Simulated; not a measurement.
# Sn: energy and stress against strain

The task, for Sn: strain the cell along the Voigt pattern (0, 0, 1, 0, 0, 0).

Method: DFT PBE, scalar-relativistic, plane waves, PAW.

### Step 1. The system as given

Symmetry: Fd-3m, No. 227, cubic system. The conventional cell has a = 6.491 Å, b = 6.491 Å, c = 6.491 Å, α = 90.00°, β = 90.00°, γ = 90.00°. Sn (site symmetry -43m) is surrounded by 4 Sn at 2.81 Å.

Structure file:

```
CELL_PARAMETERS angstrom
0.00000 3.24560 3.24560
3.24560 0.00000 3.24560
3.24560 3.24560 0.00000
ATOMIC_POSITIONS crystal
Sn 0.50000 0.50000 0.50000
Sn 0.75000 0.75000 0.75000
```

No relaxation comes first: the listed cell is the starting point.

### Step 2. Zero of energy

Reference values: F = -12048.3764 eV; pressure 3.21 GPa; largest force 0.000 eV/Å; gap on the mesh none (metal). It was computed beforehand with the settings of the runs below.

### Step 3. Setting up energy and stress against strain

The cell is strained by ε times the Voigt pattern (0, 0, 1, 0, 0, 0) (xx, yy, zz, yz, xz, xy; engineering shear), with fractional coordinates fixed (clamped ions). The stress on the pattern is the sum of the stress components weighted by it, tension positive.

### Step 4. Point ε = -0.1500

input.yaml reads:

```yaml
crystal:
  lattice:
    - [0.0, 3.2456, 2.75876]
    - [3.2456, 0.0, 2.75876]
    - [3.2456, 3.2456, 0.0]
  atoms:
    - { symbol: Sn, position: [0.5, 0.5, 0.5] }
    - { symbol: Sn, position: [0.75, 0.75, 0.75] }
basis:
  ecutwfc: 420
kpoints:
  mp_grid: { grid: [12, 12, 12] }
hamiltonian:
  xc: pbe
scf:
  occupations: { method: gaussian, width: 0.15 }
output:
  forces: true
  stress: true
  eigenvalues: true
```

Run with:

```console
$ dft run input.yaml --threads 1 --pin off --max-ram 2560MiB --backend cpu --events-out ev --progress --plain --runs-dir out
```

What it wrote (excerpt; [...] marks lines left out):

```text
Warning: RAYON_NUM_THREADS=1 ignored (pool sized by the plan → 1); use --threads N
[...]
Pseudopotentials: kind: paw
Pseudopotential: Sn, paw, valence charge 14, recommended cutoff 420 eV (normal), Sn.paw
Functional definition: PBE
[...]
Crystal: 2 atoms, lattice volume = 58.121 Å³
Basis set: ecut = 420 eV, 1097 PW (Γ), exchange–correlation on 60×60×64 points (8 copies of the dense FFT grid, shifted against one another)
Bands: 18, of which v1, the nominal top of the filled ones, is band 14 counted from 1 (13 counted from 0)
Symmetry: 16 space group operations
Space group: I41/amd (ITA 141), of the structure as read, at distance tolerance 3.9e-5 Å
k-points: 163 of 1728
[...]
SCF iter   1: F=—  HF=-12047.800949 eV  |F-HF|=—  |Δ(HF+E_count)|=         —  Δρ=1.02e-3  dr2=7.39e-4  ethr=1.77e-3  ⟨swp⟩=5.3  Hψ=14640  notcnv=0
[...]
SCF iter   6: F=-12047.799932 eV  HF=-12047.799932 eV  |F-HF|=6.87e-8  |Δ(HF+E_count)|=   1.54e-7  Δρ=6.25e-6  dr2=2.38e-8  ethr=3.57e-10  ⟨swp⟩=4.6  Hψ=15726  notcnv=0
[...]
SCF converged after 6 iterations
Free energy (F): -12047.799932 eV
[...]
E sigma→0 (E₀):  -12047.798435 eV
Entropy (-TS):   -0.002996 eV (-1.498 meV/atom)
Fermi energy:    10.010706 eV
[...]
--- Forces (eV/Å), atoms counted from 1 ---
  atom   1  Sn    -0.00000000    -0.00000000     0.00000000
  atom   2  Sn     0.00000000    -0.00000000    -0.00000000
[...]
--- Stress (GPa, compression-positive) ---
       13.640721       0.000000       0.000000
        0.000000      13.640721      -0.000000
        0.000000      -0.000000      14.945316
  P = ⅓ Tr σ = 14.0756 GPa (140.756 kbar)
--- Band table (eV; the first three rows and the last of 163) ---
  k-point 0: bands = ["-12.1025", "-11.9797", "-11.9797", "-11.9758", "-11.8988", "-11.5400", "-11.5400", "-11.5096", "-11.4321", "-11.4131", "-1.6783", "9.8155", "9.8155", "10.4653", "10.8397", "11.9160", "12.5941", "12.5941"]
[...]
```

Wall time 11 s (1 thread of Intel Xeon Platinum 8259CL at 2.50GHz (Skylake/Cascade Lake), shared host); peak memory 0.47 GiB.

### Step 5. Point ε = 0.1125

input.yaml: that of step 4 with these lines changed.

```diff
@@ -2,4 +2,4 @@
   lattice:
-    - [0.0, 3.2456, 2.75876]
-    - [3.2456, 0.0, 2.75876]
+    - [0.0, 3.2456, 3.61073]
+    - [3.2456, 0.0, 3.61073]
     - [3.2456, 3.2456, 0.0]
```

Run with:

```console
$ dft run input.yaml --threads 1 --pin off --max-ram 2560MiB --backend cpu --events-out ev --progress --plain --runs-dir out
```

What it wrote (excerpt; [...] marks lines left out):

```text
Warning: RAYON_NUM_THREADS=1 ignored (pool sized by the plan → 1); use --threads N
[...]
[... 3 set-up lines as earlier in the session ...]
[...]
Crystal: 2 atoms, lattice volume = 76.070 Å³
Basis set: ecut = 420 eV, 1493 PW (Γ), exchange–correlation on 72×72×64 points (8 copies of the dense FFT grid, shifted against one another)
Bands: 18, of which v1, the nominal top of the filled ones, is band 14 counted from 1 (13 counted from 0)
[... 1 set-up line as earlier in the session ...]
Space group: I41/amd (ITA 141), of the structure as read, at distance tolerance 4.2e-5 Å
k-points: 163 of 1728
[...]
SCF iter   1: F=—  HF=-12048.364854 eV  |F-HF|=—  |Δ(HF+E_count)|=         —  Δρ=8.59e-4  dr2=7.20e-4  ethr=1.77e-3  ⟨swp⟩=5.5  Hψ=14711  notcnv=0
[...]
SCF iter   6: F=-12048.364133 eV  HF=-12048.364133 eV  |F-HF|=7.75e-8  |Δ(HF+E_count)|=   1.60e-6  Δρ=1.27e-5  dr2=7.45e-8  ethr=3.57e-10  ⟨swp⟩=5.1  Hψ=16931  notcnv=0
[...]
SCF converged after 6 iterations
Free energy (F): -12048.364133 eV
[...]
E sigma→0 (E₀):  -12048.363183 eV
Entropy (-TS):   -0.001899 eV (-0.950 meV/atom)
Fermi energy:    6.584896 eV
[...]
--- Forces (eV/Å), atoms counted from 1 ---
  atom   1  Sn     0.00000000     0.00000000     0.00000000
  atom   2  Sn     0.00000000     0.00000000     0.00000000
[...]
--- Stress (GPa, compression-positive) ---
        0.057114       0.000000       0.000000
        0.000000       0.057114       0.000000
        0.000000       0.000000      -3.285888
  P = ⅓ Tr σ = -1.0572 GPa (-10.572 kbar)
--- Band table (eV; the first three rows and the last of 163) ---
  k-point 0: bands = ["-14.9691", "-14.9691", "-14.9442", "-14.9171", "-14.9135", "-14.7225", "-14.7077", "-14.6793", "-14.6756", "-14.6756", "-3.3700", "5.1057", "6.1535", "6.8723", "6.8723", "8.5812", "8.5812", "9.0016"]
[...]
```

Run time: 15 s. Hardware: 1 thread of Intel Xeon Platinum 8259CL at 2.50GHz (Skylake/Cascade Lake), shared host; peak memory 0.52 GiB.

### Step 6. ε = -0.0750

input.yaml: that of step 5 with these lines changed.

```diff
@@ -2,4 +2,4 @@
   lattice:
-    - [0.0, 3.2456, 3.61073]
-    - [3.2456, 0.0, 3.61073]
+    - [0.0, 3.2456, 3.00218]
+    - [3.2456, 0.0, 3.00218]
     - [3.2456, 3.2456, 0.0]
```

Run with:

```console
$ dft run input.yaml --threads 1 --pin off --max-ram 2560MiB --backend cpu --events-out ev --progress --plain --runs-dir out
```

What it wrote (excerpt; [...] marks lines left out):

```text
Warning: RAYON_NUM_THREADS=1 ignored (pool sized by the plan → 1); use --threads N
[...]
[... 3 set-up lines as earlier in the session ...]
[...]
Crystal: 2 atoms, lattice volume = 63.249 Å³
Basis set: ecut = 420 eV, 1235 PW (Γ), exchange–correlation on 60×60×64 points (8 copies of the dense FFT grid, shifted against one another)
Bands: 18, of which v1, the nominal top of the filled ones, is band 14 counted from 1 (13 counted from 0)
[... 1 set-up line as earlier in the session ...]
Space group: I41/amd (ITA 141), of the structure as read, at distance tolerance 4.0e-5 Å
k-points: 163 of 1728
[...]
SCF iter   1: F=—  HF=-12048.184576 eV  |F-HF|=—  |Δ(HF+E_count)|=         —  Δρ=6.81e-4  dr2=2.05e-4  ethr=1.77e-3  ⟨swp⟩=5.5  Hψ=14868  notcnv=0
[...]
SCF iter   6: F=-12048.183507 eV  HF=-12048.183507 eV  |F-HF|=3.66e-9  |Δ(HF+E_count)|=   5.04e-7  Δρ=5.34e-6  dr2=3.27e-8  ethr=3.57e-10  ⟨swp⟩=4.6  Hψ=14405  notcnv=0
[...]
SCF converged after 6 iterations
Free energy (F): -12048.183507 eV
[...]
E sigma→0 (E₀):  -12048.182688 eV
Entropy (-TS):   -0.001638 eV (-0.819 meV/atom)
Fermi energy:    8.947128 eV
[...]
--- Forces (eV/Å), atoms counted from 1 ---
  atom   1  Sn    -0.00000000     0.00000000     0.00000000
  atom   2  Sn    -0.00000000     0.00000000     0.00000000
[...]
--- Stress (GPa, compression-positive) ---
        7.225517       0.000000       0.000000
        0.000000       7.225517       0.000000
        0.000000       0.000000       8.994189
  P = ⅓ Tr σ = 7.8151 GPa (78.151 kbar)
--- Band table (eV; the first three rows and the last of 163) ---
  k-point 0: bands = ["-13.0331", "-12.9883", "-12.9883", "-12.9446", "-12.9205", "-12.5770", "-12.5770", "-12.5576", "-12.5262", "-12.5249", "-2.2808", "8.7330", "8.7740", "8.7740", "9.2801", "10.8333", "11.1560", "11.1560"]
[...]
```

It took 15 s on 1 thread of Intel Xeon Platinum 8259CL at 2.50GHz (Skylake/Cascade Lake), shared host; peak memory 0.48 GiB.

### Step 7. Point ε = 0.0375

input.yaml: that of step 6 with these lines changed.

```diff
@@ -2,4 +2,4 @@
   lattice:
-    - [0.0, 3.2456, 3.00218]
-    - [3.2456, 0.0, 3.00218]
+    - [0.0, 3.2456, 3.36731]
+    - [3.2456, 0.0, 3.36731]
     - [3.2456, 3.2456, 0.0]
```

Run with:

```console
$ dft run input.yaml --threads 1 --pin off --max-ram 2560MiB --backend cpu --events-out ev --progress --plain --runs-dir out
```

What it wrote (excerpt; [...] marks lines left out):

```text
[...]
SCF converged after 7 iterations
Free energy (F): -12048.407714 eV
[...]
E sigma→0 (E₀):  -12048.406733 eV
Entropy (-TS):   -0.001961 eV (-0.981 meV/atom)
Fermi energy:    7.367320 eV
[...]
--- Forces (eV/Å), atoms counted from 1 ---
  atom   1  Sn     0.00000000    -0.00000000     0.00000000
  atom   2  Sn     0.00000000    -0.00000000     0.00000000
[...]
--- Stress (GPa, compression-positive) ---
        1.860959       0.000000       0.000000
        0.000000       1.860959       0.000000
        0.000000       0.000000       0.750624
  P = ⅓ Tr σ = 1.4908 GPa (14.908 kbar)
--- Band table (eV; the first three rows and the last of 163) ---
  k-point 0: bands = ["-14.2585", "-14.2585", "-14.2458", "-14.2020", "-14.1977", "-13.9336", "-13.9220", "-13.9143", "-13.9143", "-13.9103", "-2.9954", "6.4578", "7.2814", "7.5286", "7.5286", "9.4718", "9.4718", "9.6203"]
[...]
```

Run time: 14 s. Hardware: 1 thread of Intel Xeon Platinum 8259CL at 2.50GHz (Skylake/Cascade Lake), shared host; peak memory 0.5 GiB.

### Step 8. ε = 0.1500

input.yaml: that of step 7 with these lines changed.

```diff
@@ -2,4 +2,4 @@
   lattice:
-    - [0.0, 3.2456, 3.36731]
-    - [3.2456, 0.0, 3.36731]
+    - [0.0, 3.2456, 3.73244]
+    - [3.2456, 0.0, 3.73244]
     - [3.2456, 3.2456, 0.0]
@@ -20 +20,5 @@
   eigenvalues: true
+  write_density: true
+  write_potential: true
+  elf: true
+  volumetric_format: npy
```

Run with:

```console
$ dft run input.yaml --threads 1 --pin off --max-ram 2560MiB --backend cpu --events-out ev --progress --plain --runs-dir out
```

What it wrote (excerpt; [...] marks lines left out):

```text
[...]
SCF converged after 7 iterations
Free energy (F): -12048.298517 eV
[...]
E sigma→0 (E₀):  -12048.297080 eV
Entropy (-TS):   -0.002873 eV (-1.436 meV/atom)
Fermi energy:    6.256186 eV
[...]
--- Forces (eV/Å), atoms counted from 1 ---
  atom   1  Sn    -0.00000000    -0.00000000     0.00000000
  atom   2  Sn    -0.00000000    -0.00000000    -0.00000000
[...]
--- Stress (GPa, compression-positive) ---
       -0.527786       0.000000      -0.000000
        0.000000      -0.527786      -0.000000
       -0.000000      -0.000000      -4.853584
  P = ⅓ Tr σ = -1.9697 GPa (-19.697 kbar)
--- Band table (eV; the first three rows and the last of 163) ---
  k-point 0: bands = ["-15.2923", "-15.2923", "-15.2663", "-15.2421", "-15.2421", "-15.0804", "-15.0650", "-15.0306", "-15.0241", "-15.0241", "-3.5335", "4.4722", "5.6467", "6.5859", "6.5859", "8.1893", "8.1893", "8.7335"]
[...]
```

It took 24 s on 1 thread of Intel Xeon Platinum 8259CL at 2.50GHz (Skylake/Cascade Lake), shared host; peak memory 0.51 GiB.

Axes a, b and c in the maps are those of this run's conventional cell (a, b, c = 4.590, 4.590, 7.465 Å).

Density in a lattice plane of the grid's cell (edges 4.59 and 7.46 Å, at 0.000 of the third edge), which holds Sn.

Values in e/Å³, 12 rows by 8 columns:
```
 0.01  0.01  0.01  0.02  0.02  0.02  0.01  0.01
 0.02  0.02  0.01  0.01  0.01  0.01  0.01  0.02
 0.06  0.05  0.03  0.01  0.01  0.01  0.03  0.05
 0.24  0.16  0.06  0.02  0.01  0.02  0.06  0.16
 3.13  1.01  0.17  0.04  0.02  0.04  0.17  1.01
16.17  3.75  0.31  0.10  0.06  0.10  0.31  3.75
 3.13  1.03  0.30  0.23  0.24  0.23  0.30  1.03
 0.24  0.23  0.30  1.05  3.25  1.05  0.30  0.23
 0.06  0.10  0.31  3.61 15.81  3.61  0.31  0.10
 0.02  0.04  0.17  1.03  3.25  1.03  0.17  0.04
 0.01  0.02  0.06  0.16  0.24  0.16  0.06  0.02
 0.01  0.01  0.03  0.05  0.06  0.05  0.03  0.01
```
Columns run along the first of these edges and rows up along the second, over one cell in 8 and 12 even steps from the bottom left corner. Atoms in the plane (fractional): Sn at (0.00, 0.50), Sn at (0.50, 0.25).

ELF in the same plane.

Ten even steps from ' ' (0.00) to '@' (0.63):
```
            ......          
                            
                            
....                      ..
----::..              ..::--
**++++--::          ::--++++
++++++++==..      ..==++++++
--==++++++--..  ..--++++++==
  ..==++**==::..::==**++==..
    ::++****==--==****++::  
  ..--++%%%%##**##%%%%++--..
--==++##@@##++++++##@@##++==
++++##@@##++==--==++##@@##++
****%%%%++--..  ..--++%%%%**
--==****++::      ::++****==
..::==**++==..  ..==++**==::
  ..--++++++==--==++++++--..
    ..==++++++++++++++==..  
      ::--++******++--::    
        ..::------::..      
```
Columns run along the first of these edges and rows up along the second, over one cell in 14 and 20 even steps from the bottom left corner. Atoms in the plane (fractional): Sn at (0.00, 0.50), Sn at (0.50, 0.25).

Both are smooth fields of the valence electrons: close to the nuclei they are not physical.

Maxima of ELF outside the ion cores: 0.65 on the Sn–Sn line, 1.4 Å from Sn.

### Step 9. Point ε = -0.1125

input.yaml: that of step 8 with these lines changed.

```diff
@@ -2,4 +2,4 @@
   lattice:
-    - [0.0, 3.2456, 3.73244]
-    - [3.2456, 0.0, 3.73244]
+    - [0.0, 3.2456, 2.88047]
+    - [3.2456, 0.0, 2.88047]
     - [3.2456, 3.2456, 0.0]
@@ -20,5 +20 @@
   eigenvalues: true
-  write_density: true
-  write_potential: true
-  elf: true
-  volumetric_format: npy
```

Run with:

```console
$ dft run input.yaml --threads 1 --pin off --max-ram 2560MiB --backend cpu --events-out ev --progress --plain --runs-dir out
```

What it wrote (excerpt; [...] marks lines left out):

```text
[...]
SCF converged after 6 iterations
Free energy (F): -12048.015409 eV
[...]
E sigma→0 (E₀):  -12048.014186 eV
Entropy (-TS):   -0.002445 eV (-1.223 meV/atom)
Fermi energy:    9.496985 eV
[...]
--- Forces (eV/Å), atoms counted from 1 ---
  atom   1  Sn     0.00000000    -0.00000000     0.00000000
  atom   2  Sn     0.00000000    -0.00000000     0.00000000
[...]
--- Stress (GPa, compression-positive) ---
       10.076414       0.000000       0.000000
        0.000000      10.076414       0.000000
        0.000000       0.000000      11.988829
  P = ⅓ Tr σ = 10.7139 GPa (107.139 kbar)
--- Band table (eV; the first three rows and the last of 163) ---
  k-point 0: bands = ["-12.5827", "-12.5035", "-12.5035", "-12.4763", "-12.4298", "-12.0758", "-12.0758", "-12.0506", "-11.9985", "-11.9895", "-1.9945", "9.2707", "9.2707", "9.5720", "10.0337", "11.3402", "11.8369", "11.8369"]
[...]
```

It took 9.6 s on 1 thread of Intel Xeon Platinum 8259CL at 2.50GHz (Skylake/Cascade Lake), shared host; peak memory 0.48 GiB.

### Step 10. Point ε = 0.0750

input.yaml: that of step 9 with these lines changed.

```diff
@@ -2,4 +2,4 @@
   lattice:
-    - [0.0, 3.2456, 2.88047]
-    - [3.2456, 0.0, 2.88047]
+    - [0.0, 3.2456, 3.48902]
+    - [3.2456, 0.0, 3.48902]
     - [3.2456, 3.2456, 0.0]
```

Run with:

```console
$ dft run input.yaml --threads 1 --pin off --max-ram 2560MiB --backend cpu --events-out ev --progress --plain --runs-dir out
```

What it wrote (excerpt; [...] marks lines left out):

```text
[...]
SCF converged after 6 iterations
Free energy (F): -12048.402053 eV
[...]
E sigma→0 (E₀):  -12048.401136 eV
Entropy (-TS):   -0.001835 eV (-0.918 meV/atom)
Fermi energy:    6.941822 eV
[...]
--- Forces (eV/Å), atoms counted from 1 ---
  atom   1  Sn     0.00000000    -0.00000000     0.00000000
  atom   2  Sn     0.00000000    -0.00000000     0.00000000
[...]
--- Stress (GPa, compression-positive) ---
        0.830936       0.000000       0.000000
        0.000000       0.830936       0.000000
        0.000000       0.000000      -1.408928
  P = ⅓ Tr σ = 0.0843 GPa (0.843 kbar)
--- Band table (eV; the first three rows and the last of 163) ---
  k-point 0: bands = ["-14.6257", "-14.6257", "-14.6050", "-14.5716", "-14.5665", "-14.3416", "-14.3280", "-14.3069", "-14.3067", "-14.3067", "-3.1914", "5.7670", "6.6978", "7.1854", "7.1854", "9.0071", "9.0071", "9.2957"]
[...]
```

Run time: 13 s. Hardware: 1 thread of Intel Xeon Platinum 8259CL at 2.50GHz (Skylake/Cascade Lake), shared host; peak memory 0.51 GiB.

### Step 11. At ε = -0.0375

input.yaml: that of step 10 with these lines changed.

```diff
@@ -2,4 +2,4 @@
   lattice:
-    - [0.0, 3.2456, 3.48902]
-    - [3.2456, 0.0, 3.48902]
+    - [0.0, 3.2456, 3.12389]
+    - [3.2456, 0.0, 3.12389]
     - [3.2456, 3.2456, 0.0]
```

Run with:

```console
$ dft run input.yaml --threads 1 --pin off --max-ram 2560MiB --backend cpu --events-out ev --progress --plain --runs-dir out
```

What it wrote (excerpt; [...] marks lines left out):

```text
Warning: RAYON_NUM_THREADS=1 ignored (pool sized by the plan → 1); use --threads N
[...]
[... 3 set-up lines as earlier in the session ...]
[...]
Crystal: 2 atoms, lattice volume = 65.814 Å³
Basis set: ecut = 420 eV, 1307 PW (Γ), exchange–correlation on 64×64×64 points (8 copies of the dense FFT grid, shifted against one another)
Bands: 18, of which v1, the nominal top of the filled ones, is band 14 counted from 1 (13 counted from 0)
[... 2 set-up lines as earlier in the session ...]
k-points: 163 of 1728
[...]
SCF iter   1: F=—  HF=-12048.304088 eV  |F-HF|=—  |Δ(HF+E_count)|=         —  Δρ=6.73e-4  dr2=2.41e-4  ethr=1.77e-3  ⟨swp⟩=5.5  Hψ=14932  notcnv=0
[...]
SCF iter   7: F=-12048.303181 eV  HF=-12048.303182 eV  |F-HF|=1.86e-8  |Δ(HF+E_count)|=   6.70e-7  Δρ=6.43e-6  dr2=2.51e-8  ethr=3.57e-10  ⟨swp⟩=4.9  Hψ=14413  notcnv=0
[...]
SCF converged after 7 iterations
Free energy (F): -12048.303181 eV
[...]
E sigma→0 (E₀):  -12048.302421 eV
Entropy (-TS):   -0.001521 eV (-0.760 meV/atom)
Fermi energy:    8.376668 eV
[...]
--- Forces (eV/Å), atoms counted from 1 ---
  atom   1  Sn     0.00000000    -0.00000000     0.00000000
  atom   2  Sn     0.00000000    -0.00000000     0.00000000
[...]
--- Stress (GPa, compression-positive) ---
        4.968080       0.000000       0.000000
        0.000000       4.968080       0.000000
        0.000000       0.000000       5.984682
  P = ⅓ Tr σ = 5.3069 GPa (53.069 kbar)
--- Band table (eV; the first three rows and the last of 163) ---
  k-point 0: bands = ["-13.4618", "-13.4430", "-13.4430", "-13.3890", "-13.3799", "-13.0518", "-13.0518", "-13.0380", "-13.0282", "-13.0238", "-2.5426", "7.9368", "8.3192", "8.3192", "8.5709", "10.3823", "10.5395", "10.5395"]
[...]
```

Run time: 15 s. Hardware: 1 thread of Intel Xeon Platinum 8259CL at 2.50GHz (Skylake/Cascade Lake), shared host; peak memory 0.48 GiB.

### Step 12. ε = 0.1312

input.yaml: that of step 11 with these lines changed.

```diff
@@ -2,4 +2,4 @@
   lattice:
-    - [0.0, 3.2456, 3.12389]
-    - [3.2456, 0.0, 3.12389]
+    - [0.0, 3.2456, 3.67142272]
+    - [3.2456, 0.0, 3.67142272]
     - [3.2456, 3.2456, 0.0]
```

Run with:

```console
$ dft run input.yaml --threads 1 --pin off --max-ram 2560MiB --backend cpu --events-out ev --progress --plain --runs-dir out
```

What it wrote (excerpt; [...] marks lines left out):

```text
[...]
SCF converged after 7 iterations
Free energy (F): -12048.334554 eV
[...]
E sigma→0 (E₀):  -12048.333456 eV
Entropy (-TS):   -0.002197 eV (-1.098 meV/atom)
Fermi energy:    6.421770 eV
[...]
--- Forces (eV/Å), atoms counted from 1 ---
  atom   1  Sn     0.00000000    -0.00000000     0.00000000
  atom   2  Sn     0.00000000    -0.00000000     0.00000000
[...]
--- Stress (GPa, compression-positive) ---
       -0.253077       0.000000       0.000000
        0.000000      -0.253077       0.000000
        0.000000      -0.000000      -4.113249
  P = ⅓ Tr σ = -1.5398 GPa (-15.398 kbar)
--- Band table (eV; the first three rows and the last of 163) ---
  k-point 0: bands = ["-15.1326", "-15.1326", "-15.1068", "-15.0816", "-15.0796", "-14.9037", "-14.8886", "-14.8570", "-14.8519", "-14.8519", "-3.4533", "4.7864", "5.8961", "6.7264", "6.7264", "8.3818", "8.3818", "8.8650"]
[...]
```

Wall time 16 s (1 thread of Intel Xeon Platinum 8259CL at 2.50GHz (Skylake/Cascade Lake), shared host); peak memory 0.52 GiB.

### Step 13. The scan collected

Collected from the runs (energy zero: the undisturbed cell):

| ε | ΔE (meV/atom) | stress on the pattern (GPa) | pressure (GPa) |
| --- | --- | --- | --- |
| -0.1500 | 288.2 | -14.95 | 14.1 |
| -0.1125 | 180.5 | -11.99 | 10.7 |
| -0.0750 | 96.4 | -8.99 | 7.8 |
| -0.0375 | 36.6 | -5.98 | 5.3 |
| 0.0000 | 0.0 | -3.21 | 3.2 |
| 0.0375 | -15.7 | -0.75 | 1.5 |
| 0.0750 | -12.8 | 1.41 | 0.1 |
| 0.1125 | 6.1 | 3.29 | -1.1 |
| 0.1312 | 20.9 | 4.11 | -1.5 |
| 0.1500 | 38.9 | 4.85 | -2.0 |

### Step 14. What came out

| quantity | value |
| --- | --- |
| slope of the stress at ε = 0, over ±0.0375 | 70 GPa |

What this shows: The slope of the stress at zero strain, 70 GPa, estimates C33 with clamped ions in this Cartesian frame; letting the atoms relax could not make it stiffer. The step is wide, so higher orders mix in. The reference stands under 3.2 GPa, so this is no zero-stress constant. The undisturbed cell is not the lowest point: the energy is 15.7 meV/atom lower at ε = 0.0375; the cell was taken as given and not relaxed at this level. Compression costs more than tension: 288.2 against 38.9 meV/atom at the ends.
